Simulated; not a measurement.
**CH₄F₂O₂SW: reading failed and doubtful runs**

3 inputs were typed for CH₄F₂O₂SW. Each is run as it stands; the log then has to tell whether the result can be used.

Computed with an electronic-structure code, Gaussian basis. Level: the settings change from run to run.

## 1. The molecule

An earlier PBE0-D4 in a triple-zeta def2 set relaxation fixed the geometry. W takes a core potential in def2 sets; no spin-orbit term is included.

SMILES `C[O][W]([OH])([F])([F])=[S]`, 11 atoms, charge 0, spin multiplicity 1.

Atoms are counted from 1 here; the program's logs count them from 0.

Bond lengths: C1–O2 1.404 Å, C1–H8 1.094 Å, C1–H9 1.095 Å, C1–H10 1.091 Å, O2–W3 1.861 Å, W3–O4 1.876 Å, W3–F5 1.881 Å, W3–F6 1.863 Å, W3–S7 2.112 Å, O4–H11 0.960 Å. Angles: O2–C1–H8 109.7°, O2–C1–H9 109.5°, O2–C1–H10 109.0°, H8–C1–H9 109.2°, H8–C1–H10 109.7°, H9–C1–H10 109.8°, C1–O2–W3 135.7°, O2–W3–O4 88.7°, O2–W3–F5 84.3°, O2–W3–F6 150.4°, O2–W3–S7 102.7°, O4–W3–F5 146.0°, O4–W3–F6 86.4°, O4–W3–S7 108.7°, F5–W3–F6 83.7°, F5–W3–S7 105.3°, F6–W3–S7 106.5°, W3–O4–H11 123.8°.

## 2. Attempt 1

Contents of in.yaml:

```yaml
crystal:
  periodic: [false, false, false]
  atoms:
    - {symbol: C, position_ang: [0.925770, -1.447784, -0.744143]}
    - {symbol: O, position_ang: [-0.042062, -0.720838, 0.017191]}
    - {symbol: W, position_ang: [-0.488917, 1.049440, 0.271293]}
    - {symbol: O, position_ang: [-1.756263, 0.458186, 1.532883]}
    - {symbol: F, position_ang: [-1.211296, 2.543842, 0.034570]}
    - {symbol: F, position_ang: [-1.511296, 2.543842, -0.015430]}
    - {symbol: S, position_ang: [1.249243, 1.767713, 1.433091]}
    - {symbol: H, position_ang: [0.963240, -1.016390, -1.751165]}
    - {symbol: H, position_ang: [1.809442, -1.412842, -0.258527]}
    - {symbol: H, position_ang: [0.583212, -2.491267, -0.797903]}
    - {symbol: H, position_ang: [-1.674927, -0.239925, 2.060696]}
basis:
  gaussian: {orbitals: x2c-TZVPPall}
hamiltonian: {xc: {name: PBE0}}
output: {forces: true}
```

Launch:

```bash
$ dft run in.yaml --threads 4 --pin off --events-out ev --progress --plain --max-ram 11315MiB
```

The program printed, shortened:

```text
Functional definition: PBE0
  name "PBE0"
  cite "Adamo & Barone, J. Chem. Phys. 110, 6158 (1999) doi:10.1063/1.478522"
  cite "Perdew, Burke & Ernzerhof, Phys. Rev. Lett. 77, 3865 (1996) doi:10.1103/PhysRevLett.77.3865"
  parent pbe
[...]
2301 factors; their error is unknown
[...]
mean field -459964.55242208 eV, -16903.3855263398 hartree, gradient 5.8e-5 eV, S^2 0.000000; 0 other end points of the search recorded, 0 dependent functions left out
[...]
reference -459964.55246731 eV, -16903.3855280021 hartree; 67, 67 occupied and 283, 283 virtual orbitals, 2301 factors
Total energy: -459964.55246731 eV, -16903.3855280021 hartree
Relativity: scalar
Atom 0 at     0.925770    -1.447784    -0.744143 Å, force    -3.115822     0.538816    -1.294779 eV/Å
Atom 1 at    -0.042062    -0.720838     0.017191 Å, force    -1.352700    -1.305318    -0.386780 eV/Å
Atom 2 at    -0.488917     1.049440     0.271293 Å, force    15.500039   -22.158788     3.687359 eV/Å
Atom 3 at    -1.756263     0.458186     1.532883 Å, force    -1.997716     4.460727    -2.293109 eV/Å
Atom 4 at    -1.211296     2.543842     0.034570 Å, force  6443.308359    10.622773  1077.525901 eV/Å
Atom 5 at    -1.511296     2.543842    -0.015430 Å, force -6455.929019    11.736321 -1080.798493 eV/Å
Atom 6 at     1.249243     1.767713     1.433091 Å, force    -0.979187     0.674232    -1.079562 eV/Å
Atom 7 at     0.963240    -1.016390    -1.751165 Å, force     0.334332    -0.284329     0.106679 eV/Å
Atom 8 at     1.809442    -1.412842    -0.258527 Å, force     3.173248     0.194379     1.424617 eV/Å
Atom 9 at     0.583212    -2.491267    -0.797903 Å, force    -0.078580     0.323433     0.010346 eV/Å
Atom 10 at    -1.674927    -0.239925     2.060696 Å, force     1.137044    -4.802245     3.097822 eV/Å
Dipole moment:    -0.159602    -0.659440    -0.471162 e Å
```

Run time: 27 s. Hardware: 4 threads of Arm Neoverse V1, shared host; peak memory 2.1 GiB.

Diagnosis: It ended without an error, which proves nothing about the input. One atom was put on top of another. The shortest distance is 0.30 Å (F5–F6), against 0.96 Å in the relaxed molecule. Its energy is no property of the relaxed molecule. To mend it, restore the atom's position.

## 3. Attempt 2

Contents of in.yaml:

```yaml
crystal:
  periodic: [false, false, false]
  atoms:
    - {symbol: C, position_ang: [1.688746, -2.705641, -1.451948]}
    - {symbol: O, position_ang: [-0.096088, -1.371241, -0.013670]}
    - {symbol: W, position_ang: [-0.854240, 2.016895, 0.540680]}
    - {symbol: O, position_ang: [-3.347261, 0.995673, 2.845860]}
    - {symbol: F, position_ang: [0.011614, 2.404964, -2.884229]}
    - {symbol: F, position_ang: [-2.875269, 4.838615, -0.051937]}
    - {symbol: S, position_ang: [2.322940, 3.306163, 2.582989]}
    - {symbol: H, position_ang: [1.851377, -1.852903, -3.327476]}
    - {symbol: H, position_ang: [3.528151, -2.630851, -0.509018]}
    - {symbol: H, position_ang: [1.074755, -4.666072, -1.631308]}
    - {symbol: H, position_ang: [-3.181513, -0.443507, 3.939176]}
basis:
  gaussian: {orbitals: def2-SVP, point_charges: [{charge: 0.50, position_ang: [6.641, 0.794, -0.514]}]}
hamiltonian: {xc: {name: B2GP-PLYP}}
accuracy: high
scf: {lower_state_search: full}
output: {forces: true}
```

Launched as before.

The program printed:

```text
Functional definition: B2GP-PLYP
  name "B2GP-PLYP"
  cite "Karton, Tarnopolsky, Lamère, Schatz & Martin, J. Phys. Chem. A 112, 12868 (2008) doi:10.1021/jp801805p"
  cite "Becke, Phys. Rev. A 38, 3098 (1988) doi:10.1103/PhysRevA.38.3098"
  cite "Lee, Yang & Parr, Phys. Rev. B 37, 785 (1988) doi:10.1103/PhysRevB.37.785"
  parameter a = 0.65
  parameter c = 0.36
  exchange = (1 - a)*b88_x + a*exact_x
  correlation = (1 - c)*lyp_c + c*(mp2_os + mp2_ss)
2722 factors; integrals over basis functions are off by at most 5.1e-8 eV
mean field evaluation 1: about -23087.5405 eV, gradient 1.3e2 eV
mean field evaluation 2: about -23087.5639 eV, gradient 1.3e2 eV
mean field evaluation 4: about -22591.4286 eV, gradient 3.0e2 eV
mean field evaluation 8: about -23174.3593 eV, gradient 6.6e1 eV
mean field evaluation 16: about -23192.7654 eV, gradient 6.6e-1 eV
mean field evaluation 32: about -23193.0183 eV, gradient 2.7e0 eV
mean field evaluation 64: about -23193.1225 eV, gradient 2.1e-1 eV
mean field evaluation 96: about -23193.1453 eV, gradient 6.0e-2 eV
mean field evaluation 128: about -23132.9841 eV, gradient 1.1e2 eV
mean field evaluation 160: about -23176.9956 eV, gradient 2.0e1 eV
mean field evaluation 192: about -23193.0473 eV, gradient 3.0e-1 eV
Error: SIGTERM received: run cancelled behind 199 evaluations of the mean field
```

Run time: 91 s. Hardware: 4 threads of Arm Neoverse V1, shared host.

**Diagnosis.** The run hit its time limit. The coordinates are in bohr but typed as ångström. The shortest distance is 1.81 Å (O4–H11), against 0.96 Å in the relaxed molecule. To mend it, take the coordinates from the file in ångström, and remove the point charge.

## 4. Attempt 3

Contents of in.yaml:

```yaml
crystal:
  periodic: [false, false, false]
  atoms:
    - {symbol: C, position_ang: [0.893645, -1.431763, -0.768338]}
    - {symbol: O, position_ang: [-0.050848, -0.725629, -0.007234]}
    - {symbol: W, position_ang: [-0.452044, 1.067294, 0.286115]}
    - {symbol: O, position_ang: [-1.771294, 0.526888, 1.505964]}
    - {symbol: F, position_ang: [0.006146, 1.272652, -1.526268]}
    - {symbol: F, position_ang: [-1.521526, 2.560484, -0.027484]}
    - {symbol: S, position_ang: [1.229246, 1.749546, 1.366858]}
    - {symbol: H, position_ang: [0.979706, -0.980514, -1.760824]}
    - {symbol: H, position_ang: [1.867017, -1.392186, -0.269361]}
    - {symbol: H, position_ang: [0.568735, -2.469178, -0.863251]}
    - {symbol: Xx, position_ang: [-1.683584, -0.234694, 2.084521]}
basis:
  gaussian: {orbitals: def2-mTZVP}
magnetization: {spin_polarized: true, initial_magnetization: 2}
hamiltonian: {xc: {name: BLYP}, dispersion: d3bj}
output: {forces: true}
```

The command is unchanged.

The program printed:

```text
Error: YAML parse error: error: line 14 column 16: `Xx` is not an element symbol (H … Og, case-exact)
  --> <input>:14:16
   |
12 |     - {symbol: H, position_ang: [1.867017, -1.392186, -0.269361]}
13 |     - {symbol: H, position_ang: [0.568735, -2.469178, -0.863251]}
14 |     - {symbol: Xx, position_ang: [-1.683584, -0.234694, 2.084521]}
   |                ^ `Xx` is not an element symbol (H … Og, case-exact)
15 | basis:
16 |   gaussian: {orbitals: def2-mTZVP}
   |
```

It took 0.05 s on 4 threads of Arm Neoverse V1, shared host.

Diagnosis: Refused before any calculation. An element symbol is wrong. It also asks for charge 0 and multiplicity 3, another species or state than the molecule above. Cure: correct the symbol, and set charge and spin to those of the species named.

## 5. Summary

```csv
attempt,level,ended,cause,time
1,PBE0/x2c-TZVPPall,converged,one atom was put on top of another,27 s
2,B2GP-PLYP/def2-SVP,timeout,the coordinates are in bohr but typed as ångström,91 s
3,BLYP/def2-mTZVP,refused,an element symbol is wrong,0.05 s
```

In words: 1 converged, 1 timeout, 1 refused. A refusal costs next to no computing time. The dangerous case is the input that converges on a wrong geometry, charge, spin, basis or grid: often only a look at the input shows it.
